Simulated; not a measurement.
**AsNH₂ (singlet): correlated methods under varied settings at a displaced geometry (v2)**

Aim: run AsNH₂ (singlet) at one geometry under a spread of methods and options, and see what each costs and gives.

Method: the settings change from run to run; program: unnamed code, Gaussian basis.

18 further runs of the same task are left out: 1 for a mislabelled method, 5 that didn't finish, 12 set aside as unsound or not needed.

## 1. The system

The geometry is a PBE0/def2-TZVP stationary point (not a proven minimum) with its atoms shifted at random (size 0.100 Å). No spin-orbit coupling is included. The filled d shell of As may be among the frozen orbitals whatever the setting's name suggests; the logs give the count.

4 atoms, charge 0, spin multiplicity 1.

Atoms are counted from 1 here; the program's logs count them from 0.

Bond lengths: N1–As2 1.634 Å, As2–H3 1.553 Å, As2–H4 1.455 Å. Angles: N1–As2–H3 126.5°, N1–As2–H4 128.6°, H3–As2–H4 102.5°.

## 2. CCSD on RHF/cc-pVDZ

File in.yaml:

```yaml
crystal:
  periodic: [false, false, false]
  atoms:
    - {symbol: N, position_ang: [0.136862, -0.005753, 1.396338]}
    - {symbol: As, position_ang: [-0.028012, 0.002621, -0.229770]}
    - {symbol: H, position_ang: [0.048608, -1.230156, -1.171551]}
    - {symbol: H, position_ang: [0.131717, 1.115281, -1.153337]}
basis:
  gaussian: {orbitals: cc-pVDZ}
magnetization: {spin_polarized: false}
correlation: {method: ccsd, electrons: outside_noble_gas, diis_vectors: 2}
```

Launch:

```console
> dft run in.yaml --threads 1 --pin off --events-out ev --progress --plain --max-ram 2393MiB
```

What it wrote:

```text
Functional definition: HF
  name "HF"
  cite "Fock, Z. Phys. 61, 126 (1930) doi:10.1007/BF01340294"
  parent pbe
  exchange = exact_x
  correlation = 0
550 factors; integrals over basis functions are off by at most 1.2e-3 eV
mean field evaluation 1: about -62298.5027 eV, gradient 4.2e1 eV
mean field evaluation 2: about -62298.5236 eV, gradient 4.2e1 eV
mean field evaluation 4: about -62303.4892 eV, gradient 3.6e0 eV
mean field evaluation 8: about -62303.7039 eV, gradient 3.6e-1 eV
mean field evaluation 16: about -62298.5047 eV, gradient 4.2e1 eV
mean field evaluation 32: about -62298.7979 eV, gradient 2.4e-1 eV
mean field evaluation 64: about -62298.7997 eV, gradient 1.1e-4 eV
mean field -62303.70525834 eV, -2289.6189372758 hartree, gradient 1.6e-6 eV, S^2 0.000000; 0 other end points of the search recorded, 0 dependent functions left out; unrestricted orbitals would lower it
15 core orbitals not correlated: weight in the atoms' cores, before any rotation towards them, 0.999 or more for the frozen orbitals, at most 0.001 for the correlated occupied ones
reference -62303.70525834 eV, -2289.6189372758 hartree; 6, 6 occupied and 30, 30 virtual orbitals, 550 factors
second order -7.76709026 eV of doubles, -0.00000000 eV of singles
cycle   1  -7.85606860 eV  change   -8.9e-2 eV  update   1.3e-1
cycle   2  -8.30819365 eV  change   -4.5e-1 eV  update   4.7e-2
cycle   3  -8.45837457 eV  change   -1.5e-1 eV  update   3.3e-2
cycle   4  -8.46633704 eV  change   -8.0e-3 eV  update   1.2e-2
cycle   5  -8.46301202 eV  change    3.3e-3 eV  update   5.0e-3
cycle   6  -8.45930494 eV  change    3.7e-3 eV  update   1.4e-3
cycle   7  -8.45729092 eV  change    2.0e-3 eV  update   7.6e-4
cycle   8  -8.45645156 eV  change    8.4e-4 eV  update   3.7e-4
cycle   9  -8.45594012 eV  change    5.1e-4 eV  update   2.2e-4
cycle  10  -8.45581757 eV  change    1.2e-4 eV  update   1.2e-4
cycle  11  -8.45571020 eV  change    1.1e-4 eV  update   5.8e-5
cycle  12  -8.45570469 eV  change    5.5e-6 eV  update   3.3e-5
cycle  13  -8.45569596 eV  change    8.7e-6 eV  update   2.0e-5
cycle  14  -8.45570422 eV  change   -8.3e-6 eV  update   1.2e-5
WARN: the results are in doubt because among natural orbitals full CI differs from the method by -0.103 eV
Total energy: -62312.16096256 eV, -2289.9296786743 hartree
In doubt: among natural orbitals full CI differs from the method by -0.103 eV
```

Wall time 1.2 s (1 thread of Arm Neoverse V1, shared host).

From the report: correlation -8.4557 eV; T1 0.040; largest double amplitude 0.15. Mind the lines of doubt at the end of the log.

## 3. BCCD on RHF/6-31G

in.yaml, as its differences from that of step 2:

```diff
@@ -8,4 +8,5 @@
 basis:
-  gaussian: {orbitals: cc-pVDZ}
+  gaussian: {orbitals: 6-31G}
 magnetization: {spin_polarized: false}
-correlation: {method: ccsd, electrons: outside_noble_gas, diis_vectors: 2}
+correlation: {method: bccd, electrons: outside_noble_gas}
+accuracy: high
```

The command is unchanged.

What it wrote:

```text
Functional definition: HF
  name "HF"
  cite "Fock, Z. Phys. 61, 126 (1930) doi:10.1007/BF01340294"
  parent pbe
  exchange = exact_x
  correlation = 0
807 factors; integrals over basis functions are off by at most 4.6e-9 eV
mean field evaluation 1: about -62287.6878 eV, gradient 4.4e1 eV
mean field evaluation 2: about -62287.7431 eV, gradient 4.4e1 eV
mean field evaluation 4: about -62293.3412 eV, gradient 3.9e0 eV
mean field evaluation 8: about -62293.6023 eV, gradient 3.2e-1 eV
mean field evaluation 16: about -62293.6032 eV, gradient 1.3e-8 eV
mean field evaluation 32: about -62287.1616 eV, gradient 1.7e1 eV
mean field -62293.60321659 eV, -2289.2476940888 hartree, gradient 1.3e-8 eV, S^2 0.000000; 1 other end points of the search recorded, 0 dependent functions left out; unrestricted orbitals would lower it
15 core orbitals not correlated: weight in the atoms' cores, before any rotation towards them, 0.997 or more for the frozen orbitals, at most 0.002 for the correlated occupied ones
reference -62293.60321659 eV, -2289.2476940888 hartree; 6, 6 occupied and 21, 21 virtual orbitals, 807 factors
second order -5.09780115 eV of doubles, -0.00000000 eV of singles
cycle   1  -5.14860700 eV  change   -5.1e-2 eV  update   1.4e-1
cycle   2  -5.55512100 eV  change   -4.1e-1 eV  update   5.4e-2
cycle   3  -5.67153869 eV  change   -1.2e-1 eV  update   4.1e-2
cycle   4  -5.66030974 eV  change    1.1e-2 eV  update   1.8e-2
cycle   5  -5.63217587 eV  change    2.8e-2 eV  update   6.9e-3
cycle   6  -5.63612887 eV  change   -4.0e-3 eV  update   1.7e-3
cycle   7  -5.63662799 eV  change   -5.0e-4 eV  update   6.9e-4
cycle   8  -5.63608397 eV  change    5.4e-4 eV  update   2.6e-4
cycle   9  -5.63655551 eV  change   -4.7e-4 eV  update   1.1e-4
cycle  10  -5.63649676 eV  change    5.9e-5 eV  update   5.0e-5
cycle  11  -5.63651148 eV  change   -1.5e-5 eV  update   2.3e-5
cycle  12  -5.63650469 eV  change    6.8e-6 eV  update   8.9e-6
cycle  13  -5.63649726 eV  change    7.4e-6 eV  update   5.1e-6
cycle  14  -5.63650023 eV  change   -3.0e-6 eV  update   3.2e-6
cycle  15  -5.63649999 eV  change    2.4e-7 eV  update   2.0e-6
cycle  16  -5.63649880 eV  change    1.2e-6 eV  update   8.1e-7
cycle  17  -5.63649922 eV  change   -4.2e-7 eV  update   3.4e-7
cycle  18  -5.63649927 eV  change   -4.5e-8 eV  update   1.5e-7
cycle  19  -5.63649931 eV  change   -3.8e-8 eV  update   8.2e-8
cycle  20  -5.63649929 eV  change    2.2e-8 eV  update   4.9e-8
cycle  21  -5.63649955 eV  change   -2.6e-7 eV  update   1.4e-7
cycle  22  -5.63649945 eV  change    9.7e-8 eV  update   5.7e-8
cycle  23  -5.63649947 eV  change   -2.2e-8 eV  update   2.1e-8
cycle  24  -5.63649945 eV  change    1.6e-8 eV  update   8.6e-9
cycle  25  -5.63649946 eV  change   -3.3e-9 eV  update   3.2e-9
cycle  26  -5.63649946 eV  change  -7.2e-10 eV  update   1.2e-9
cycle  27  -5.63649946 eV  change  -4.1e-10 eV  update  5.0e-10
WARN: the results are in doubt because among natural orbitals full CI differs from the method by -0.145 eV
Total energy: -62299.23971605 eV, -2289.4548316233 hartree
In doubt: among natural orbitals full CI differs from the method by -0.145 eV
```

Run time: 1.5 s. Hardware: 1 thread of Arm Neoverse V1, shared host.

From the report: correlation -5.6365 eV; largest double amplitude 0.16. The program marks this result as in doubt; its last lines say why.

## 4. CCSD on UHF/STO-3G

in.yaml, as its differences from that of step 3:

```diff
@@ -8,5 +8,5 @@
 basis:
-  gaussian: {orbitals: 6-31G}
-magnetization: {spin_polarized: false}
-correlation: {method: bccd, electrons: outside_noble_gas}
+  gaussian: {orbitals: STO-3G}
+magnetization: {spin_polarized: true, initial_magnetization: 0}
+correlation: {method: ccsd, electrons: valence}
 accuracy: high
```

The command is unchanged.

What it wrote:

```text
Functional definition: HF
  name "HF"
  cite "Fock, Z. Phys. 61, 126 (1930) doi:10.1007/BF01340294"
  parent pbe
  exchange = exact_x
  correlation = 0
357 factors; integrals over basis functions are off by at most 5.3e-9 eV
mean field evaluation 1: about -61600.2254 eV, gradient 2.7e1 eV
mean field evaluation 2: about -61600.2646 eV, gradient 2.7e1 eV
mean field evaluation 4: about -61606.5713 eV, gradient 3.8e0 eV
mean field evaluation 8: about -61606.8950 eV, gradient 4.2e-4 eV
mean field evaluation 16: about -61606.9960 eV, gradient 6.4e-1 eV
mean field evaluation 32: about -61606.8416 eV, gradient 3.3e-1 eV
mean field evaluation 64: about -61607.1481 eV, gradient 5.2e-1 eV
mean field evaluation 96: about -61606.7557 eV, gradient 8.7e-1 eV
mean field evaluation 128: about -61598.2669 eV, gradient 9.9e0 eV
mean field evaluation 160: about -61606.5056 eV, gradient 8.7e-3 eV
mean field evaluation 192: about -61603.1114 eV, gradient 5.2e-2 eV
mean field evaluation 224: about -61601.8773 eV, gradient 3.5e0 eV
mean field evaluation 256: about -61606.0981 eV, gradient 6.1e0 eV
mean field evaluation 288: about -61606.5067 eV, gradient 2.3e-2 eV
mean field -61607.14916470 eV, -2264.0209729771 hartree, gradient 2.1e-8 eV, S^2 0.622401; 7 other end points of the search recorded, 0 dependent functions left out
determinant -61607.14916470 eV, -2264.0209729771 hartree, with singles and doubles -61610.23375933 eV, -2264.1343297389 hartree
determinant -61606.50558691 eV, -2263.9973219296 hartree, with singles and doubles -61608.90951420 eV, -2264.0856646282 hartree
determinant -61606.89079838 eV, -2264.0114781900 hartree, with singles and doubles -61610.37699582 eV, -2264.1395935830 hartree
10 core orbitals not correlated: weight in the atoms' cores, before any rotation towards them, 1.000 or more for the frozen orbitals, at most 0.000 for the correlated occupied ones
reference -61607.14916470 eV, -2264.0209729771 hartree; 11, 11 occupied and 4, 4 virtual orbitals, 357 factors
second order -1.96831737 eV of doubles, -0.00000000 eV of singles
cycle   1  -3.08861782 eV  change   -4.0e-3 eV  update   1.6e-2
cycle   2  -3.10187634 eV  change   -1.3e-2 eV  update   1.5e-2
cycle   3  -3.12096641 eV  change   -1.9e-2 eV  update   1.3e-2
cycle   4  -3.15439605 eV  change   -3.3e-2 eV  update   1.1e-2
cycle   5  -3.20961832 eV  change   -5.5e-2 eV  update   7.8e-3
cycle   6  -3.23099233 eV  change   -2.1e-2 eV  update   4.8e-3
cycle   7  -3.23331470 eV  change   -2.3e-3 eV  update   2.3e-3
cycle   8  -3.23280624 eV  change    5.1e-4 eV  update   1.2e-3
cycle   9  -3.23227669 eV  change    5.3e-4 eV  update   3.5e-4
cycle  10  -3.23262099 eV  change   -3.4e-4 eV  update   1.4e-4
cycle  11  -3.23284699 eV  change   -2.3e-4 eV  update   8.2e-5
cycle  12  -3.23287782 eV  change   -3.1e-5 eV  update   4.2e-5
cycle  13  -3.23286589 eV  change    1.2e-5 eV  update   1.8e-5
cycle  14  -3.23287209 eV  change   -6.2e-6 eV  update   7.3e-6
cycle  15  -3.23288279 eV  change   -1.1e-5 eV  update   3.0e-6
cycle  16  -3.23288134 eV  change    1.4e-6 eV  update   1.2e-6
cycle  17  -3.23287921 eV  change    2.1e-6 eV  update   6.8e-7
cycle  18  -3.23287822 eV  change    9.9e-7 eV  update   3.6e-7
cycle  19  -3.23287815 eV  change    6.9e-8 eV  update   2.8e-7
cycle  20  -3.23287814 eV  change    8.4e-9 eV  update   2.1e-7
cycle  21  -3.23287827 eV  change   -1.3e-7 eV  update   1.4e-7
cycle  22  -3.23287847 eV  change   -2.0e-7 eV  update   1.0e-7
cycle  23  -3.23287846 eV  change    1.3e-8 eV  update   7.6e-8
cycle  24  -3.23287827 eV  change    1.9e-7 eV  update   4.7e-7
cycle  25  -3.23287686 eV  change    1.4e-6 eV  update   2.9e-7
cycle  26  -3.23287600 eV  change    8.7e-7 eV  update   2.0e-7
cycle  27  -3.23287568 eV  change    3.2e-7 eV  update   1.0e-7
cycle  28  -3.23287558 eV  change    9.2e-8 eV  update   5.8e-8
cycle  29  -3.23287555 eV  change    3.8e-8 eV  update   3.5e-8
cycle  30  -3.23287554 eV  change    2.2e-9 eV  update   1.9e-8
cycle  31  -3.23287555 eV  change   -5.6e-9 eV  update   1.1e-8
cycle  32  -3.23287554 eV  change    1.3e-8 eV  update   5.8e-9
cycle  33  -3.23287553 eV  change    4.8e-9 eV  update   2.9e-9
cycle  34  -3.23287553 eV  change    3.3e-9 eV  update   1.4e-9
cycle  35  -3.23287553 eV  change   9.6e-10 eV  update  5.7e-10
cycle  36  -3.23287553 eV  change   4.5e-10 eV  update  3.2e-10
WARN: the results are in doubt because among natural orbitals full CI differs from the method by -0.156 eV
Total energy: -61610.38204023 eV, -2264.1397789615 hartree
In doubt: among natural orbitals full CI differs from the method by -0.156 eV
```

Run time: 1.5 s. Hardware: 1 thread of Arm Neoverse V1, shared host.

From the report: ⟨S²⟩ of the determinant 0.622 (pure singlet: 0.00); correlation -3.2329 eV; T1 0.102; largest double amplitude 0.11. The determinant is far from a pure spin state, so its energy mixes those of several spin states (harmless only where they are near-degenerate, as at dissociation). Mind the lines of doubt at the end of the log.

## 5. BCCD(T) on RHF/def2-mTZVP

in.yaml, as its differences from that of step 4:

```diff
@@ -8,5 +8,5 @@
 basis:
-  gaussian: {orbitals: STO-3G}
-magnetization: {spin_polarized: true, initial_magnetization: 0}
-correlation: {method: ccsd, electrons: valence}
-accuracy: high
+  gaussian: {orbitals: def2-mTZVP}
+magnetization: {spin_polarized: false}
+correlation: {method: bccd_t, electrons: valence}
+output: {forces: true}
```

Same command.

What it wrote:

```text
Functional definition: HF
  name "HF"
  cite "Fock, Z. Phys. 61, 126 (1930) doi:10.1007/BF01340294"
  parent pbe
  exchange = exact_x
  correlation = 0
602 factors; integrals over basis functions are off by at most 8.0e-4 eV
mean field evaluation 1: about -62299.0752 eV, gradient 4.6e1 eV
mean field evaluation 2: about -62299.0762 eV, gradient 4.6e1 eV
mean field evaluation 4: about -62304.5496 eV, gradient 3.7e0 eV
mean field evaluation 8: about -62304.7721 eV, gradient 4.9e-1 eV
mean field evaluation 16: about -62304.5490 eV, gradient 3.7e0 eV
mean field evaluation 32: about -62299.9062 eV, gradient 5.3e-2 eV
mean field -62304.77459836 eV, -2289.6582347966 hartree, gradient 1.9e-6 eV, S^2 0.000000; 0 other end points of the search recorded, 0 dependent functions left out; unrestricted orbitals would lower it
10 core orbitals not correlated: weight in the atoms' cores, before any rotation towards them, 1.000 or more for the frozen orbitals, at most 0.000 for the correlated occupied ones
reference -62304.77459836 eV, -2289.6582347966 hartree; 11, 11 occupied and 40, 40 virtual orbitals, 602 factors
second order -10.93128269 eV of doubles, -0.00000000 eV of singles
cycle   1  -10.57270085 eV  change    3.6e-1 eV  update   1.4e-1
cycle   2  -11.12278301 eV  change   -5.5e-1 eV  update   5.0e-2
cycle   3  -11.22534611 eV  change   -1.0e-1 eV  update   3.6e-2
cycle   4  -11.22044168 eV  change    4.9e-3 eV  update   1.8e-2
cycle   5  -11.18902237 eV  change    3.1e-2 eV  update   8.1e-3
cycle   6  -11.18959507 eV  change   -5.7e-4 eV  update   2.6e-3
cycle   7  -11.18842244 eV  change    1.2e-3 eV  update   8.0e-4
cycle   8  -11.18761773 eV  change    8.0e-4 eV  update   3.0e-4
cycle   9  -11.18753764 eV  change    8.0e-5 eV  update   1.3e-4
cycle  10  -11.18747510 eV  change    6.3e-5 eV  update   5.6e-5
cycle  11  -11.18750812 eV  change   -3.3e-5 eV  update   2.8e-5
cycle  12  -11.18752356 eV  change   -1.5e-5 eV  update   1.4e-5
cycle  13  -11.18752833 eV  change   -4.8e-6 eV  update   8.3e-6
cycle  14  -11.18753273 eV  change   -4.4e-6 eV  update   5.0e-6
cycle  15  -11.18752537 eV  change    7.4e-6 eV  update   3.0e-6
cycle  16  -11.18752480 eV  change    5.7e-7 eV  update   1.6e-6
perturbative correction -0.63535312 eV, -0.0233487966 hartree
the calculation of the forces begins
mean field evaluation 64: about -62304.7746 eV, gradient 1.9e-6 eV
Total energy: -62316.59747628 eV, -2290.0927175466 hartree
Atom 0 at     0.136862    -0.005753     1.396338 Å, force     0.006861     0.072466     1.237779 eV/Å
Atom 1 at    -0.028012     0.002621    -0.229770 Å, force     0.043258    -1.523276    -0.395139 eV/Å
Atom 2 at     0.048608    -1.230156    -1.171551 Å, force    -0.121780     0.167032     0.118183 eV/Å
Atom 3 at     0.131717     1.115281    -1.153337 Å, force     0.071662     1.283778    -0.960822 eV/Å
Dipole moment:    -0.051075     0.034528    -0.844423 e Å
```

Run time: 8.5 s. Hardware: 1 thread of Arm Neoverse V1, shared host.

From the report: correlation -11.8229 eV; largest double amplitude 0.15.

## 6. NEVPT4(SD)(4,5)/6-31G

in.yaml, as its differences from that of step 5:

```diff
@@ -8,5 +8,4 @@
 basis:
-  gaussian: {orbitals: def2-mTZVP}
-magnetization: {spin_polarized: false}
-correlation: {method: bccd_t, electrons: valence}
-output: {forces: true}
+  gaussian: {orbitals: 6-31G}
+correlation: {method: fic_nevpt4_sd, electrons: outside_noble_gas, active_space: {window: {electrons: 4, orbitals: 5}, states: [{multiplicity: 1, weights: [1, 1, 1]}], root: 0}}
+accuracy: high
```

The command is unchanged.

What it wrote:

```text
Functional definition: HF
  name "HF"
  cite "Fock, Z. Phys. 61, 126 (1930) doi:10.1007/BF01340294"
  parent pbe
  exchange = exact_x
  correlation = 0
807 factors; integrals over basis functions are off by at most 4.6e-9 eV
mean field evaluation 1: about -62287.6878 eV, gradient 4.4e1 eV
mean field evaluation 2: about -62287.7431 eV, gradient 4.4e1 eV
mean field evaluation 4: about -62293.3412 eV, gradient 3.9e0 eV
mean field evaluation 8: about -62293.6023 eV, gradient 3.2e-1 eV
mean field evaluation 16: about -62293.6032 eV, gradient 1.3e-8 eV
mean field -62293.60321659 eV, -2289.2476940888 hartree, gradient 1.3e-8 eV, S^2 0.000000; 1 other end points of the search recorded, 0 dependent functions left out; unrestricted orbitals would lower it
reference -62293.60321659 eV, -2289.2476940888 hartree; 21, 21 occupied and 21, 21 virtual orbitals, 807 factors
state -62295.20038163 eV, -2289.3063888214 hartree
state -62292.52967905 eV, -2289.2082423121 hartree
state -62290.68475474 eV, -2289.1404425941 hartree
state -62295.20038163 eV, -2289.3063888214 hartree; corrected -62299.41710143 eV, -2289.4613504158 hartree
state -62292.52967905 eV, -2289.2082423121 hartree; corrected -62296.88147212 eV, -2289.3681677575 hartree
state -62290.68475474 eV, -2289.1404425941 hartree; corrected -62294.67406749 eV, -2289.2870471337 hartree
Total energy: -62299.41710143 eV, -2289.4613504158 hartree
```

It took 2.4 s on 1 thread of Arm Neoverse V1, shared host.

From the report: 100 determinants; active occupations (of the averaged states) 1.87, 1.30, 0.46, 0.33, 0.03.

[end of part 1 of 2]
